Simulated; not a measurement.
# GeCP (doublet): correlated methods under varied settings at a displaced geometry (v2), part 2 of 2

Gaussian basis; the settings change from run to run. The steps go on from the part before.

## 7. CCSDT on UHF/6-31G

in.yaml reads:

```yaml
crystal:
  periodic: [false, false, false]
  atoms:
    - {symbol: Ge, position_ang: [0.084376, 0.005225, 1.757898]}
    - {symbol: C, position_ang: [-0.080498, 0.013599, -0.088109]}
    - {symbol: P, position_ang: [-0.003878, -0.018825, -1.669789]}
basis:
  gaussian: {orbitals: 6-31G}
magnetization: {spin_polarized: true, initial_magnetization: 1}
correlation: {method: ccsdt, electrons: outside_noble_gas, diis_vectors: 2}
accuracy: high
scf: {lower_state_search: full}
```

The run is started by

```sh
$ dft run in.yaml --threads 1 --pin off --events-out ev --progress --plain --max-ram 2393MiB
```

The log of the run:

```text
Functional definition: HF
  name "HF"
  cite "Fock, Z. Phys. 61, 126 (1930) doi:10.1007/BF01340294"
  parent pbe
  exchange = exact_x
  correlation = 0
915 factors; integrals over basis functions are off by at most 4.2e-9 eV
mean field evaluation 1: about -66761.3855 eV, gradient 1.3e1 eV
mean field evaluation 2: about -66761.5071 eV, gradient 1.3e1 eV
mean field evaluation 4: about -66762.9208 eV, gradient 2.6e0 eV
mean field evaluation 8: about -66763.2191 eV, gradient 7.1e-1 eV
mean field evaluation 16: about -66763.4307 eV, gradient 3.3e-2 eV
mean field evaluation 32: about -66762.7663 eV, gradient 5.6e-1 eV
mean field evaluation 64: about -66763.4295 eV, gradient 1.1e-1 eV
mean field evaluation 96: about -66763.4220 eV, gradient 3.4e-1 eV
mean field evaluation 128: about -66763.4254 eV, gradient 1.2e-1 eV
mean field evaluation 160: about -66763.4293 eV, gradient 1.6e-1 eV
mean field evaluation 192: about -66763.4133 eV, gradient 5.7e-1 eV
mean field evaluation 224: about -66691.1901 eV, gradient 1.7e2 eV
mean field evaluation 256: about -66763.2821 eV, gradient 8.3e-1 eV
mean field evaluation 288: about -66763.4307 eV, gradient 2.8e-6 eV
mean field evaluation 320: about -66763.2838 eV, gradient 5.9e-1 eV
mean field evaluation 352: about -66763.4248 eV, gradient 2.1e-4 eV
mean field evaluation 384: about -66763.4270 eV, gradient 2.1e-1 eV
mean field evaluation 416: about -66756.7573 eV, gradient 1.4e1 eV
mean field evaluation 448: about -66761.6129 eV, gradient 3.3e0 eV
mean field evaluation 480: about -66759.8199 eV, gradient 2.2e0 eV
mean field evaluation 512: about -66760.9199 eV, gradient 7.1e-4 eV
mean field evaluation 544: about -66759.1924 eV, gradient 5.3e0 eV
mean field evaluation 576: about -66759.5400 eV, gradient 1.0e-3 eV
mean field evaluation 608: about -66759.1306 eV, gradient 2.1e0 eV
mean field evaluation 640: about -66759.2577 eV, gradient 4.4e-1 eV
mean field evaluation 672: about -66761.4474 eV, gradient 1.5e0 eV
mean field evaluation 704: about -66761.0881 eV, gradient 5.8e0 eV
mean field evaluation 736: about -66759.2731 eV, gradient 4.1e-1 eV
mean field evaluation 768: about -66758.2047 eV, gradient 1.0e1 eV
mean field evaluation 800: about -66759.4984 eV, gradient 6.4e-4 eV
mean field evaluation 832: about -66759.7969 eV, gradient 1.6e1 eV
mean field evaluation 864: about -66763.0252 eV, gradient 6.5e-1 eV
mean field evaluation 896: about -66762.8726 eV, gradient 2.0e0 eV
mean field evaluation 928: about -66763.4248 eV, gradient 1.8e-3 eV
mean field evaluation 960: about -66760.9199 eV, gradient 1.1e-2 eV
mean field evaluation 992: about -66759.4984 eV, gradient 6.8e-3 eV
mean field evaluation 1024: about -66759.4810 eV, gradient 1.4e-3 eV
mean field evaluation 1056: about -66759.3412 eV, gradient 1.4e-3 eV
mean field evaluation 1088: about -66759.6573 eV, gradient 7.7e-1 eV
mean field evaluation 1120: about -66760.0655 eV, gradient 4.1e0 eV
mean field evaluation 1152: about -66760.1771 eV, gradient 4.1e-3 eV
mean field evaluation 1184: about -66760.1766 eV, gradient 4.5e-3 eV
mean field evaluation 1216: about -66762.4567 eV, gradient 3.3e0 eV
mean field evaluation 1248: about -66759.1771 eV, gradient 1.0e1 eV
mean field evaluation 1280: about -66760.6891 eV, gradient 1.3e0 eV
mean field evaluation 1312: about -66760.7546 eV, gradient 4.7e-1 eV
mean field -66763.43072680 eV, -2453.5108253313 hartree, gradient 3.8e-8 eV, S^2 1.394532; 26 other end points of the search recorded, 0 dependent functions left out
determinant -66763.43072680 eV, -2453.5108253313 hartree, with singles and doubles -66768.61752837 eV, -2453.7014367731 hartree
determinant -66763.42476113 eV, -2453.5106060969 hartree, with singles and doubles -66768.61105505 eV, -2453.7011988830 hartree
determinant -66760.91992165 eV, -2453.4185549439 hartree, with singles and doubles -66765.39891766 eV, -2453.5831550112 hartree
determinant -66760.90874870 eV, -2453.4181443455 hartree, with singles and doubles -66765.39295400 eV, -2453.5829358508 hartree
determinant -66760.83528150 eV, -2453.4154444756 hartree, with singles and doubles -66765.69662250 eV, -2453.5940954624 hartree
determinant -66760.17714461 eV, -2453.3912583911 hartree, with singles and doubles -66765.88006915 eV, -2453.6008370025 hartree
determinant -66760.17656688 eV, -2453.3912371598 hartree, with singles and doubles -66765.77661118 eV, -2453.5970349922 hartree
determinant -66763.43072680 eV, -2453.5108253313 hartree, with singles and doubles -66768.62912834 eV, -2453.7018630643 hartree
determinant -66763.42476113 eV, -2453.5106060969 hartree, with singles and doubles -66768.62261643 eV, -2453.7016237560 hartree
20 core orbitals not correlated: weight in the atoms' cores, before any rotation towards them, 0.997 or more for the frozen orbitals, at most 0.001 for the correlated occupied ones
reference -66763.43072680 eV, -2453.5108253313 hartree; 7, 6 occupied and 24, 25 virtual orbitals, 915 factors
second order -3.96310986 eV of doubles, -0.00000000 eV of singles
cycle   1  -4.25138569 eV  change   -2.9e-1 eV  update   1.3e-1
cycle   2  -4.80798145 eV  change   -5.6e-1 eV  update   7.6e-2
cycle   3  -5.28108543 eV  change   -4.7e-1 eV  update   6.3e-2
cycle   4  -5.39254793 eV  change   -1.1e-1 eV  update   3.4e-2
cycle   5  -5.45845215 eV  change   -6.6e-2 eV  update   1.9e-2
cycle   6  -5.46871971 eV  change   -1.0e-2 eV  update   9.0e-3
cycle   7  -5.46692002 eV  change    1.8e-3 eV  update   5.8e-3
cycle   8  -5.46557136 eV  change    1.3e-3 eV  update   4.0e-3
cycle   9  -5.46070530 eV  change    4.9e-3 eV  update   2.7e-3
cycle  10  -5.45845130 eV  change    2.3e-3 eV  update   2.0e-3
cycle  11  -5.45491895 eV  change    3.5e-3 eV  update   1.3e-3
cycle  12  -5.45313621 eV  change    1.8e-3 eV  update   9.0e-4
cycle  13  -5.45184827 eV  change    1.3e-3 eV  update   6.1e-4
cycle  14  -5.45095635 eV  change    8.9e-4 eV  update   4.2e-4
cycle  15  -5.45055813 eV  change    4.0e-4 eV  update   3.0e-4
cycle  16  -5.45023566 eV  change    3.2e-4 eV  update   2.3e-4
cycle  17  -5.44994838 eV  change    2.9e-4 eV  update   1.8e-4
cycle  18  -5.44987053 eV  change    7.8e-5 eV  update   1.3e-4
cycle  19  -5.44983846 eV  change    3.2e-5 eV  update   9.4e-5
cycle  20  -5.44984778 eV  change   -9.3e-6 eV  update   6.4e-5
cycle  21  -5.44988367 eV  change   -3.6e-5 eV  update   4.2e-5
cycle  22  -5.44993866 eV  change   -5.5e-5 eV  update   3.2e-5
cycle  23  -5.44997288 eV  change   -3.4e-5 eV  update   2.3e-5
cycle  24  -5.44999868 eV  change   -2.6e-5 eV  update   1.8e-5
cycle  25  -5.45003154 eV  change   -3.3e-5 eV  update   1.4e-5
cycle  26  -5.45005191 eV  change   -2.0e-5 eV  update   1.1e-5
cycle  27  -5.45006153 eV  change   -9.6e-6 eV  update   7.9e-6
cycle  28  -5.45006842 eV  change   -6.9e-6 eV  update   5.8e-6
cycle  29  -5.45006899 eV  change   -5.7e-7 eV  update   4.1e-6
cycle  30  -5.45006700 eV  change    2.0e-6 eV  update   3.0e-6
cycle  31  -5.45006388 eV  change    3.1e-6 eV  update   2.2e-6
cycle  32  -5.45006176 eV  change    2.1e-6 eV  update   1.7e-6
cycle  33  -5.45005960 eV  change    2.2e-6 eV  update   1.3e-6
cycle  34  -5.45005729 eV  change    2.3e-6 eV  update   1.1e-6
cycle  35  -5.45005581 eV  change    1.5e-6 eV  update   8.0e-7
cycle  36  -5.45005499 eV  change    8.2e-7 eV  update   6.2e-7
cycle  37  -5.45005445 eV  change    5.4e-7 eV  update   4.7e-7
cycle  38  -5.45005444 eV  change    1.5e-8 eV  update   3.4e-7
cycle  39  -5.45005458 eV  change   -1.4e-7 eV  update   2.6e-7
cycle  40  -5.45005482 eV  change   -2.4e-7 eV  update   2.0e-7
cycle  41  -5.45005499 eV  change   -1.7e-7 eV  update   1.5e-7
cycle  42  -5.45005519 eV  change   -2.0e-7 eV  update   1.2e-7
cycle  43  -5.45005537 eV  change   -1.8e-7 eV  update   9.3e-8
cycle  44  -5.45005540 eV  change   -2.8e-8 eV  update   7.5e-8
cycle  45  -5.45005541 eV  change   -9.8e-9 eV  update   6.2e-8
cycle  46  -5.45005544 eV  change   -3.4e-8 eV  update   4.8e-8
cycle  47  -5.45005550 eV  change   -5.8e-8 eV  update   3.3e-8
cycle  48  -5.45005551 eV  change   -8.2e-9 eV  update   1.2e-8
cycle  49  -5.45005551 eV  change  -2.9e-10 eV  update   7.2e-9
cycle  50  -5.45005551 eV  change    4.2e-9 eV  update   5.3e-9
cycle  51  -5.45005550 eV  change    4.1e-9 eV  update   3.9e-9
cycle  52  -5.45005550 eV  change    4.6e-9 eV  update   2.9e-9
cycle  53  -5.45005549 eV  change    5.0e-9 eV  update   2.3e-9
cycle  54  -5.45005549 eV  change    2.8e-9 eV  update   1.8e-9
cycle  55  -5.45005549 eV  change    2.0e-9 eV  update   1.4e-9
cycle  56  -5.45005549 eV  change    1.6e-9 eV  update   1.1e-9
cycle  57  -5.45005549 eV  change   4.3e-10 eV  update  8.5e-10
cycle  58  -5.45005549 eV  change  -6.8e-11 eV  update  6.7e-10
cycle  59  -5.45005549 eV  change  -2.6e-10 eV  update  5.2e-10
cycle  60  -5.45005549 eV  change  -3.6e-10 eV  update  4.0e-10
cycle  61  -5.45005549 eV  change  -4.7e-10 eV  update  3.3e-10
Total energy: -66768.88078229 eV, -2453.7111111763 hartree
```

It took 53 s on 1 thread of Arm Neoverse V1, shared host.

From the report: ⟨S²⟩ of the determinant 1.395 (pure doublet: 0.75); correlation -5.4501 eV; T1 0.085; largest double amplitude 0.11. The determinant of CCSDT (⟨S²⟩ 1.39) is far from a pure spin state, so its energy mixes those of several spin states; high orders of coupled cluster remove much of that, low ones don't.

## 8. The runs in one table

 † marks a result that the program doubts.

```
                                          level         correlated  functions  energy (eV)   time
                        BCCD(T) on ROHF/cc-pVDZ  outside noble gas         59  -66782.2474  2.4 s
CCSD(T) on ROHF/cc-pVDZ (beside a point charge)  outside noble gas         59  -66782.3001  1.9 s
                          CCSD on ROHF/STO-3G †  outside noble gas         32  -66017.9262  6.5 s
                        BCCD(T) on ROHF/cc-pVDZ  outside noble gas         59  -66782.2474   14 s
                  MRCISD+Q(relaxed)(5,4)/STO-3G            valence         32  -66018.1821  7.5 s
                             CCSDT on UHF/6-31G  outside noble gas         51  -66768.8808   53 s
```

## 9. Results

What follows sums up all 2 parts.

| quantity | value |
| --- | --- |
| runs | 6 |
| quickest | CCSD(T) on ROHF/cc-pVDZ (beside a point charge), 1.9 s |
| slowest | CCSDT on UHF/6-31G, 53 s |

In words: CCSDT on UHF/6-31G took 28 times as long as CCSD(T) on ROHF/cc-pVDZ (beside a point charge); the jobs differ in more than the method.
